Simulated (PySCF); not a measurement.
**CdIn: the SCF solver's settings**

Do solver options change the result for CdIn, or only the number of cycles?

Computed with PySCF 2.14.0. Level: each script names its method and basis.

6 further runs of the same task are left out: 2 for a known fault of the program, 4 that didn't finish.

### Step 1. The system as given

CdIn: 2 atoms, charge 0, spin multiplicity 2.

Bond lengths: Cd1–In2 2.511 Å.

### Step 2. Base script

input.py

```python
from pyscf import gto, dft

mol = gto.M(
    atom='Cd 0 0 0; In 0 0 2.511',
    basis='def2-svp',
    ecp={'Cd': 'def2-svp', 'In': 'def2-svp'},
    charge=0,
    spin=1,
    verbose=4,
)
mf = dft.UKS(mol, xc='b3lyp5')
mf.kernel()
mf.dip_moment()
print('orbital energies (hartree):', [e[max(0, n-3):n+3].round(4) for e, n in zip(mf.mo_energy, mol.nelec)])
```

Run with:

```
> OMP_NUM_THREADS=1 python input.py
```

Its log is not repeated here.

In short: E(SCF) = -357.819187 Eh, 13 cycles, ⟨S²⟩ = 0.752, μ = 0.40 D.

The bond length is a typed value, not an optimised one.

### Step 3. Convergence threshold 1e-11 hartree

Run 1 changes convergence threshold: default → 1e-11 hartree.

input.py: that of step 2 with these lines changed.

```diff
@@ -11,2 +11,3 @@
 mf = dft.UKS(mol, xc='b3lyp5')
+mf.conv_tol = 1e-11
 mf.kernel()
```

Run with:

```
> OMP_NUM_THREADS=1 python input.py
```

What it wrote:

```text
PySCF version 2.14.0

[INPUT] verbose = 4
[INPUT] num. atoms = 2
[INPUT] num. electrons = 41
[INPUT] charge = 0
[INPUT] spin (= nelec alpha-beta = 2S) = 1
[INPUT] symmetry False subgroup None
[INPUT] Mole.unit = angstrom
[INPUT] Symbol           X                Y                Z      unit          X                Y                Z       unit  Magmom
[INPUT]  1 Cd     0.000000000000   0.000000000000   0.000000000000 AA    0.000000000000   0.000000000000   0.000000000000 Bohr   0.0
[INPUT]  2 In     0.000000000000   0.000000000000   2.511000000000 AA    0.000000000000   0.000000000000   4.745102298783 Bohr   0.0

nuclear repulsion = 88.5123172387097
number of shells = 21
number of NR pGTOs = 118
number of NR cGTOs = 57
basis = def2-svp
ecp = {'Cd': 'def2-svp', 'In': 'def2-svp'}

******** <class 'pyscf.dft.uks.UKS'> ********
method = UKS
initial guess = minao
damping factor = 0
level_shift factor = 0
DIIS = <class 'pyscf.scf.diis.CDIIS'>
diis_start_cycle = 1
diis_space = 8
diis_damp = 0
SCF conv_tol = 1e-11
SCF conv_tol_grad = None
SCF max_cycles = 50
direct_scf = True
direct_scf_tol = 1e-13
number electrons alpha = 21  beta = 20
XC library pyscf.dft.libxc version 7.0.0
    S. Lehtola, C. Steigemann, M. J.T. Oliveira, and M. A.L. Marques.,  SoftwareX 7, 1–5 (2018)
XC functionals = b3lyp5
    P. A. M. Dirac.,  Math. Proc. Cambridge Philos. Soc. 26, 376 (1930)
    F. Bloch.,  Z. Phys. 57, 545 (1929)
    A. D. Becke.,  Phys. Rev. A 38, 3098 (1988)
    C. Lee, W. Yang, and R. G. Parr.,  Phys. Rev. B 37, 785 (1988)
    B. Miehlich, A. Savin, H. Stoll, and H. Preuss.,  Chem. Phys. Lett. 157, 200 (1989)
    S. H. Vosko, L. Wilk, and M. Nusair.,  Can. J. Phys. 58, 1200 (1980)
radial grids:
    Treutler-Ahlrichs [JCP 102, 346 (1995); DOI:10.1063/1.469408] (M4) radial grids

becke partition: Becke, JCP 88, 2547 (1988); DOI:10.1063/1.454033
pruning grids: <function nwchem_prune>
grids dens level: 3
symmetrized grids: False
atomic radii adjust function: <function treutler_atomic_radii_adjust>
small_rho_cutoff = 0
Set gradient conv threshold to 3.16228e-06
tot grids = 44264
init E= -322.582796179243

[... the frontier-level lines of each cycle are left out ...]

cycle= 1 E= -356.534766198078  delta_E=  -34  |g|= 1.63  |ddm|= 9.55

cycle= 2 E= -352.68913356101  delta_E= 3.85  |g|= 3.74  |ddm|= 7.72
cycle= 3 E= -357.605964689051  delta_E= -4.92  |g|= 0.598  |ddm|= 5.78
cycle= 4 E= -357.680307016836  delta_E= -0.0743  |g|= 0.437  |ddm|= 1.64
cycle= 5 E= -357.81796154751  delta_E= -0.138  |g|= 0.0487  |ddm|= 0.837
cycle= 6 E= -357.819018107194  delta_E= -0.00106  |g|= 0.0177  |ddm|= 0.0891
cycle= 7 E= -357.819181493357  delta_E= -0.000163  |g|= 0.00162  |ddm|= 0.0312
cycle= 8 E= -357.819185870543  delta_E= -4.38e-06  |g|= 0.000775  |ddm|= 0.00799
cycle= 9 E= -357.819187071272  delta_E= -1.2e-06  |g|= 0.000223  |ddm|= 0.00357
cycle= 10 E= -357.819187226201  delta_E= -1.55e-07  |g|= 6.87e-05  |ddm|= 0.0014
cycle= 11 E= -357.819187250316  delta_E= -2.41e-08  |g|= 2.44e-05  |ddm|= 0.000555
cycle= 12 E= -357.819187253775  delta_E= -3.46e-09  |g|= 8.42e-06  |ddm|= 0.000241
cycle= 13 E= -357.81918725399  delta_E= -2.15e-10  |g|= 7.34e-07  |ddm|= 6.47e-05
cycle= 14 E= -357.819187253994  delta_E= -4.09e-12  |g|= 3.11e-07  |ddm|= 6.62e-06
Extra cycle  E= -357.819187253995  delta_E= -1.36e-12  |g|= 3.13e-07  |ddm|= 4.38e-06
converged SCF energy = -357.819187253995  <S^2> = 0.75167509  2S+1 = 2.0016744
Dipole moment(X, Y, Z, Debye): -0.00000, -0.00000, -0.39957
orbital energies (hartree): [array([-0.3693, -0.2263, -0.1341, -0.0925, -0.0718, -0.008 ]), array([-0.5147, -0.3533, -0.2198, -0.088 , -0.0717, -0.0681])]
```

Run time: 4.8 s. Hardware: 1 thread of Intel Xeon Platinum 8375C at 2.90GHz, shared host.

Outcome: E(SCF) = -357.819187 Eh (no change), 14 cycles, ⟨S²⟩ = 0.752, μ = 0.40 D.

### Step 4. Second-order solver on

Run 2 changes second-order solver: off → on.

input.py: that of step 2 with these lines changed.

```diff
@@ -11,2 +11,3 @@
 mf = dft.UKS(mol, xc='b3lyp5')
+mf = mf.newton()
 mf.kernel()
```

Run with:

```
> OMP_NUM_THREADS=1 python input.py
```

What it wrote:

```text
PySCF version 2.14.0

[INPUT] verbose = 4
[INPUT] num. atoms = 2
[INPUT] num. electrons = 41
[INPUT] charge = 0
[INPUT] spin (= nelec alpha-beta = 2S) = 1
[INPUT] symmetry False subgroup None
[INPUT] Mole.unit = angstrom
[INPUT] Symbol           X                Y                Z      unit          X                Y                Z       unit  Magmom
[INPUT]  1 Cd     0.000000000000   0.000000000000   0.000000000000 AA    0.000000000000   0.000000000000   0.000000000000 Bohr   0.0
[INPUT]  2 In     0.000000000000   0.000000000000   2.511000000000 AA    0.000000000000   0.000000000000   4.745102298783 Bohr   0.0

nuclear repulsion = 88.5123172387097
number of shells = 21
number of NR pGTOs = 118
number of NR cGTOs = 57
basis = def2-svp
ecp = {'Cd': 'def2-svp', 'In': 'def2-svp'}

******** <class 'pyscf.soscf.newton_ah.SecondOrderUKS'> ********
method = SecondOrderUKS
initial guess = minao
damping factor = 0
level_shift factor = 0
DIIS = <class 'pyscf.scf.diis.CDIIS'>
diis_start_cycle = 1
diis_space = 8
diis_damp = 0
SCF conv_tol = 1e-09
SCF conv_tol_grad = None
SCF max_cycles = 50
direct_scf = True
direct_scf_tol = 1e-13
number electrons alpha = 21  beta = 20
XC library pyscf.dft.libxc version 7.0.0
    S. Lehtola, C. Steigemann, M. J.T. Oliveira, and M. A.L. Marques.,  SoftwareX 7, 1–5 (2018)
XC functionals = b3lyp5
    P. A. M. Dirac.,  Math. Proc. Cambridge Philos. Soc. 26, 376 (1930)
    F. Bloch.,  Z. Phys. 57, 545 (1929)
    A. D. Becke.,  Phys. Rev. A 38, 3098 (1988)
    C. Lee, W. Yang, and R. G. Parr.,  Phys. Rev. B 37, 785 (1988)
    B. Miehlich, A. Savin, H. Stoll, and H. Preuss.,  Chem. Phys. Lett. 157, 200 (1989)
    S. H. Vosko, L. Wilk, and M. Nusair.,  Can. J. Phys. 58, 1200 (1980)
radial grids:
    Treutler-Ahlrichs [JCP 102, 346 (1995); DOI:10.1063/1.469408] (M4) radial grids

becke partition: Becke, JCP 88, 2547 (1988); DOI:10.1063/1.454033
pruning grids: <function nwchem_prune>
grids dens level: 3
symmetrized grids: False
atomic radii adjust function: <function treutler_atomic_radii_adjust>
small_rho_cutoff = 0
******** <class 'pyscf.dft.uks.UKS'> Newton solver flags ********
SCF tol = 1e-09
conv_tol_grad = None
max. SCF cycles = 50
direct_scf = True
direct_scf_tol = 1e-13
max_cycle_inner = 12
max_stepsize = 0.05
ah_start_tol = 1e+09
ah_level_shift = 0
ah_conv_tol = 1e-12
ah_lindep = 1e-14
ah_start_cycle = 1
ah_max_cycle = 40
ah_grad_trust_region = 2.5
kf_interval = 4
kf_trust_region = 5
canonicalization = True
Set conv_tol_grad to 3.16228e-05
tot grids = 44264

[... the frontier-level lines of each cycle are left out ...]

Initial guess E= -356.534766198078  |g|= 1.63475
macro= 0  E= -357.801958200871  delta_E= -1.26719  |g|= 0.440375  3 KF 16 JK
macro= 1  E= -357.819187253784  delta_E= -0.0172291  |g|= 1.96352e-05  5 KF 18 JK
macro= 2  E= -357.819187253783  delta_E= 5.11591e-13  |g|= 8.94828e-06  1 KF 2 JK
Canonicalize SCF orbitals
macro X = 3  E=-357.819187253783  |g|= 8.94828e-06  total 10 KF 40 JK
converged SCF energy = -357.819187253783  <S^2> = 0.7516741  2S+1 = 2.0016734
Dipole moment(X, Y, Z, Debye):  0.00000,  0.00000, -0.39962
orbital energies (hartree): [array([-0.3693, -0.2263, -0.1341, -0.0925, -0.0718, -0.008 ]), array([-0.5147, -0.3533, -0.2198, -0.088 , -0.0717, -0.0681])]
```

It took 9.2 s on 1 thread of Intel Xeon Platinum 8375C at 2.90GHz, shared host.

Outcome: E(SCF) = -357.819187 Eh (no change), 3 macro-iterations, ⟨S²⟩ = 0.752, μ = 0.40 D.

### Step 5. Smearing width 0.01 hartree

Run 3 changes smearing width: none → 0.01 hartree.

input.py: that of step 2 with these lines changed.

```diff
@@ -1,2 +1,2 @@
-from pyscf import gto, dft
+from pyscf import gto, dft, scf
 
@@ -11,2 +11,3 @@
 mf = dft.UKS(mol, xc='b3lyp5')
+mf = scf.addons.smearing_(mf, sigma=0.01, method='fermi')
 mf.kernel()
```

Run with:

```
> OMP_NUM_THREADS=1 python input.py
```

What it wrote:

```text
PySCF version 2.14.0

[INPUT] verbose = 4
[INPUT] num. atoms = 2
[INPUT] num. electrons = 41
[INPUT] charge = 0
[INPUT] spin (= nelec alpha-beta = 2S) = 1
[INPUT] symmetry False subgroup None
[INPUT] Mole.unit = angstrom
[INPUT] Symbol           X                Y                Z      unit          X                Y                Z       unit  Magmom
[INPUT]  1 Cd     0.000000000000   0.000000000000   0.000000000000 AA    0.000000000000   0.000000000000   0.000000000000 Bohr   0.0
[INPUT]  2 In     0.000000000000   0.000000000000   2.511000000000 AA    0.000000000000   0.000000000000   4.745102298783 Bohr   0.0

nuclear repulsion = 88.5123172387097
number of shells = 21
number of NR pGTOs = 118
number of NR cGTOs = 57
basis = def2-svp
ecp = {'Cd': 'def2-svp', 'In': 'def2-svp'}

******** <class 'pyscf.scf.smearing.SmearingUKS'> ********
method = SmearingUKS
initial guess = minao
damping factor = 0
level_shift factor = 0
DIIS = <class 'pyscf.scf.diis.CDIIS'>
diis_start_cycle = 1
diis_space = 8
diis_damp = 0
SCF conv_tol = 1e-09
SCF conv_tol_grad = None
SCF max_cycles = 50
direct_scf = True
direct_scf_tol = 1e-13
number electrons alpha = 21  beta = 20
XC library pyscf.dft.libxc version 7.0.0
    S. Lehtola, C. Steigemann, M. J.T. Oliveira, and M. A.L. Marques.,  SoftwareX 7, 1–5 (2018)
XC functionals = b3lyp5
    P. A. M. Dirac.,  Math. Proc. Cambridge Philos. Soc. 26, 376 (1930)
    F. Bloch.,  Z. Phys. 57, 545 (1929)
    A. D. Becke.,  Phys. Rev. A 38, 3098 (1988)
    C. Lee, W. Yang, and R. G. Parr.,  Phys. Rev. B 37, 785 (1988)
    B. Miehlich, A. Savin, H. Stoll, and H. Preuss.,  Chem. Phys. Lett. 157, 200 (1989)
    S. H. Vosko, L. Wilk, and M. Nusair.,  Can. J. Phys. 58, 1200 (1980)
radial grids:
    Treutler-Ahlrichs [JCP 102, 346 (1995); DOI:10.1063/1.469408] (M4) radial grids

becke partition: Becke, JCP 88, 2547 (1988); DOI:10.1063/1.454033
pruning grids: <function nwchem_prune>
grids dens level: 3
symmetrized grids: False
atomic radii adjust function: <function treutler_atomic_radii_adjust>
small_rho_cutoff = 0
Set gradient conv threshold to 3.16228e-05
tot grids = 44264
init E= -322.582796179243
    sigma = 0.01  Optimized mu = -0.924173381566  entropy = 2.59219271099
    Total E(T) = -356.508051185967  Free energy = -356.533973113077  E0 = -356.521012149522
cycle= 1 E= -356.508051185967  delta_E= -33.9  |g|= 2.22  |ddm|=  9.5
    sigma = 0.01  Optimized mu = 0.0380788711709  entropy = 8.63164748268
    Total E(T) = -348.285429518886  Free energy = -348.371745993713  E0 = -348.3285877563
cycle= 2 E= -348.285429518886  delta_E= 8.22  |g|= 6.13  |ddm|= 7.62
    sigma = 0.01  Optimized mu = -0.150386668253  entropy = 2.28127800487
    Total E(T) = -357.184342148841  Free energy = -357.20715492889  E0 = -357.195748538866
cycle= 3 E= -357.184342148841  delta_E= -8.9  |g|= 1.75  |ddm|= 5.93
    sigma = 0.01  Optimized mu = -0.148465027088  entropy = 2.27713016108
    Total E(T) = -357.719087798259  Free energy = -357.741859099869  E0 = -357.730473449064
cycle= 4 E= -357.719087798259  delta_E= -0.535  |g|= 0.614  |ddm|= 1.92
    sigma = 0.01  Optimized mu = -0.10051385961  entropy = 2.48917871331
    Total E(T) = -357.775667811444  Free energy = -357.800559598577  E0 = -357.78811370501
cycle= 5 E= -357.775667811444  delta_E= -0.0566  |g|= 0.331  |ddm|= 0.849
    sigma = 0.01  Optimized mu = -0.108483197695  entropy = 2.40148654737
    Total E(T) = -357.799067080613  Free energy = -357.823081946087  E0 = -357.81107451335
cycle= 6 E= -357.799067080613  delta_E= -0.0234  |g|= 0.0224  |ddm|= 0.282
    sigma = 0.01  Optimized mu = -0.110677322063  entropy = 2.40581414978
    Total E(T) = -357.799148756478  Free energy = -357.823206897976  E0 = -357.811177827227
cycle= 7 E= -357.799148756478  delta_E= -8.17e-05  |g|= 0.00408  |ddm|= 0.0329
    sigma = 0.01  Optimized mu = -0.11046336525  entropy = 2.40521134517
    Total E(T) = -357.799153251648  Free energy = -357.8232053651  E0 = -357.811179308374
cycle= 8 E= -357.799153251648  delta_E= -4.5e-06  |g|= 0.0048  |ddm|= 0.00811
    sigma = 0.01  Optimized mu = -0.110462717245  entropy = 2.40351353016
    Total E(T) = -357.799175442544  Free energy = -357.823210577846  E0 = -357.811193010195
cycle= 9 E= -357.799175442544  delta_E= -2.22e-05  |g|= 0.000118  |ddm|= 0.00448
    sigma = 0.01  Optimized mu = -0.110472749753  entropy = 2.40348339176
    Total E(T) = -357.799175747212  Free energy = -357.82321058113  E0 = -357.811193164171
cycle= 10 E= -357.799175747212  delta_E= -3.05e-07  |g|= 5.54e-06  |ddm|= 0.00014
    sigma = 0.01  Optimized mu = -0.110472909947  entropy = 2.4034859281
    Total E(T) = -357.799175721857  Free energy = -357.823210581138  E0 = -357.811193151497
cycle= 11 E= -357.799175721857  delta_E= 2.54e-08  |g|= 2.77e-06  |ddm|= 9.2e-06
    sigma = 0.01  Optimized mu = -0.110473148058  entropy = 2.40348406715
    Total E(T) = -357.799175740468  Free energy = -357.823210581139  E0 = -357.811193160803
cycle= 12 E= -357.799175740468  delta_E= -1.86e-08  |g|= 2.99e-07  |ddm|= 2.54e-06
    sigma = 0.01  Optimized mu = -0.11047312201  entropy = 2.40348414837
    Total E(T) = -357.799175739655  Free energy = -357.823210581139  E0 = -357.811193160397
cycle= 13 E= -357.799175739655  delta_E= 8.12e-10  |g|= 3.24e-08  |ddm|= 4.29e-07
    sigma = 0.01  Optimized mu = -0.110473122881  entropy = 2.40348415881
    Total E(T) = -357.799175739551  Free energy = -357.823210581139  E0 = -357.811193160345
Extra cycle  E= -357.799175739551  delta_E= 1.05e-10  |g|= 5.23e-08  |ddm|= 1.02e-07
converged SCF energy = -357.799175739551  <S^2> = -7.1054274e-15  2S+1 = 1
Dipole moment(X, Y, Z, Debye):  0.00000, -0.00000, -0.19184
orbital energies (hartree): [array([-0.3643, -0.2242, -0.0989, -0.0989, -0.0717, -0.0034]), array([-0.5152, -0.3643, -0.2242, -0.0989, -0.0989, -0.0717])]
```

It took 4.8 s on 1 thread of Intel Xeon Platinum 8375C at 2.90GHz, shared host.

Outcome: E(SCF) = -357.799176 Eh, 13 cycles, ⟨S²⟩ = 0.000, μ = 0.19 D.

Smearing with one chemical potential does not keep the typed spin. The energy is that at the smeared occupations, without the entropy term. Smearing with one chemical potential need not keep the typed spin, and ⟨S²⟩ has no meaning at fractional occupations. Both spins end with the same levels: the smearing has lost the typed open shell.

### Step 6. Damping 0.8

Run 4 changes damping: none → 0.8.

input.py: that of step 2 with these lines changed.

```diff
@@ -11,2 +11,4 @@
 mf = dft.UKS(mol, xc='b3lyp5')
+mf.damp = 0.8
+mf.diis_start_cycle = 8
 mf.kernel()
```

Run with:

```
> OMP_NUM_THREADS=1 python input.py
```

What it wrote:

```text
PySCF version 2.14.0

[INPUT] verbose = 4
[INPUT] num. atoms = 2
[INPUT] num. electrons = 41
[INPUT] charge = 0
[INPUT] spin (= nelec alpha-beta = 2S) = 1
[INPUT] symmetry False subgroup None
[INPUT] Mole.unit = angstrom
[INPUT] Symbol           X                Y                Z      unit          X                Y                Z       unit  Magmom
[INPUT]  1 Cd     0.000000000000   0.000000000000   0.000000000000 AA    0.000000000000   0.000000000000   0.000000000000 Bohr   0.0
[INPUT]  2 In     0.000000000000   0.000000000000   2.511000000000 AA    0.000000000000   0.000000000000   4.745102298783 Bohr   0.0

nuclear repulsion = 88.5123172387097
number of shells = 21
number of NR pGTOs = 118
number of NR cGTOs = 57
basis = def2-svp
ecp = {'Cd': 'def2-svp', 'In': 'def2-svp'}

******** <class 'pyscf.dft.uks.UKS'> ********
method = UKS
initial guess = minao
damping factor = 0.8
level_shift factor = 0
DIIS = <class 'pyscf.scf.diis.CDIIS'>
diis_start_cycle = 8
diis_space = 8
diis_damp = 0
SCF conv_tol = 1e-09
SCF conv_tol_grad = None
SCF max_cycles = 50
direct_scf = True
direct_scf_tol = 1e-13
number electrons alpha = 21  beta = 20
XC library pyscf.dft.libxc version 7.0.0
    S. Lehtola, C. Steigemann, M. J.T. Oliveira, and M. A.L. Marques.,  SoftwareX 7, 1–5 (2018)
XC functionals = b3lyp5
    P. A. M. Dirac.,  Math. Proc. Cambridge Philos. Soc. 26, 376 (1930)
    F. Bloch.,  Z. Phys. 57, 545 (1929)
    A. D. Becke.,  Phys. Rev. A 38, 3098 (1988)
    C. Lee, W. Yang, and R. G. Parr.,  Phys. Rev. B 37, 785 (1988)
    B. Miehlich, A. Savin, H. Stoll, and H. Preuss.,  Chem. Phys. Lett. 157, 200 (1989)
    S. H. Vosko, L. Wilk, and M. Nusair.,  Can. J. Phys. 58, 1200 (1980)
radial grids:
    Treutler-Ahlrichs [JCP 102, 346 (1995); DOI:10.1063/1.469408] (M4) radial grids

becke partition: Becke, JCP 88, 2547 (1988); DOI:10.1063/1.454033
pruning grids: <function nwchem_prune>
grids dens level: 3
symmetrized grids: False
atomic radii adjust function: <function treutler_atomic_radii_adjust>
small_rho_cutoff = 0
Set gradient conv threshold to 3.16228e-05
tot grids = 44264
init E= -322.582796179243

[... the frontier-level lines of each cycle are left out ...]

cycle= 1 E= -356.534766198078  delta_E=  -34  |g|= 1.63  |ddm|= 9.55
cycle= 2 E= -357.051490414411  delta_E= -0.517  |g|= 1.25  |ddm|= 1.31
cycle= 3 E= -357.386630374468  delta_E= -0.335  |g|= 0.935  |ddm|= 0.982
cycle= 4 E= -357.591101388641  delta_E= -0.204  |g|= 0.675  |ddm|= 0.723
cycle= 5 E= -357.705708566622  delta_E= -0.115  |g|= 0.471  |ddm|= 0.518
cycle= 6 E= -357.765012339432  delta_E= -0.0593  |g|= 0.321  |ddm|= 0.363
cycle= 7 E= -357.793885947987  delta_E= -0.0289  |g|= 0.214  |ddm|= 0.25
cycle= 8 E= -357.80198341795  delta_E= -0.0081  |g|= 0.205  |ddm|= 0.85
cycle= 9 E= -357.804768752808  delta_E= -0.00279  |g|= 0.185  |ddm|= 0.589
cycle= 10 E= -357.819045147996  delta_E= -0.0143  |g|= 0.0215  |ddm|= 0.276
cycle= 11 E= -357.819184130054  delta_E= -0.000139  |g|= 0.00227  |ddm|= 0.0226
cycle= 12 E= -357.819185667087  delta_E= -1.54e-06  |g|= 0.00146  |ddm|= 0.00609
cycle= 13 E= -357.819187210574  delta_E= -1.54e-06  |g|= 0.00016  |ddm|= 0.00316
cycle= 14 E= -357.819187247527  delta_E= -3.7e-08  |g|= 4.79e-05  |ddm|= 0.000591
cycle= 15 E= -357.819187252995  delta_E= -5.47e-09  |g|= 1.14e-05  |ddm|= 0.000211
cycle= 16 E= -357.819187253811  delta_E= -8.16e-10  |g|= 4.99e-06  |ddm|= 0.000105
Extra cycle  E= -357.819187253888  delta_E= -7.75e-11  |g|= 6.3e-06  |ddm|= 3.13e-05
converged SCF energy = -357.819187253888  <S^2> = 0.75167411  2S+1 = 2.0016734
Dipole moment(X, Y, Z, Debye):  0.00000,  0.00000, -0.39942
orbital energies (hartree): [array([-0.3693, -0.2263, -0.1341, -0.0925, -0.0718, -0.008 ]), array([-0.5147, -0.3533, -0.2198, -0.088 , -0.0717, -0.0681])]
```

Run time: 5.6 s. Hardware: 1 thread of Intel Xeon Platinum 8375C at 2.90GHz, shared host.

Result: E(SCF) = -357.819187 Eh (no change), 16 cycles, ⟨S²⟩ = 0.752, μ = 0.40 D.

The script also starts DIIS later, which adds to the count of cycles.

### Step 7. Comparison

```csv
run,E(SCF) (hartree),from base (eV),cycles,"gap, α spin (eV)",SCF dipole (D)
base,-357.819187,0,13,1.13,0.40
convergence threshold 1e-11 hartree,-357.819187,0.0000,14,1.13,0.40
second-order solver on,-357.819187,0.0000,3 macro,1.13,0.40
smearing width 0.01 hartree,-357.799176,not comparable,13,n/a,0.19
damping 0.8,-357.819187,0.0000,16,1.13,0.40
```

Wall time on 1 thread of Intel Xeon Platinum 8375C at 2.90GHz, shared host, start-up included: base 4.6 s; convergence threshold 1e-11 hartree 4.8 s; second-order solver on 9.2 s; smearing width 0.01 hartree 4.8 s; damping 0.8 5.6 s.

Distance from each run's final energy (log10 hartree) by cycle:

```csv
run,cycle 1,cycle 2,cycle 3,cycle 5,cycle 8,cycle 12
base,0.1,0.7,-0.7,-2.9,-5.9,-9.7
convergence threshold 1e-11 hartree,0.1,0.7,-0.7,-2.9,-5.9,-9.7
second-order solver on,-1.8,< -11,< -11,done,done,done
smearing width 0.01 hartree,0.1,1.0,-0.2,-1.6,-4.6,-9.0
damping 0.8,0.1,-0.1,-0.4,-0.9,-1.8,-5.8
```

In words: With convergence threshold 1e-11 hartree or second-order solver on or damping 0.8 the SCF ends at the base energy. The base needs 13 cycles and the run with damping 0.8 needs 16.
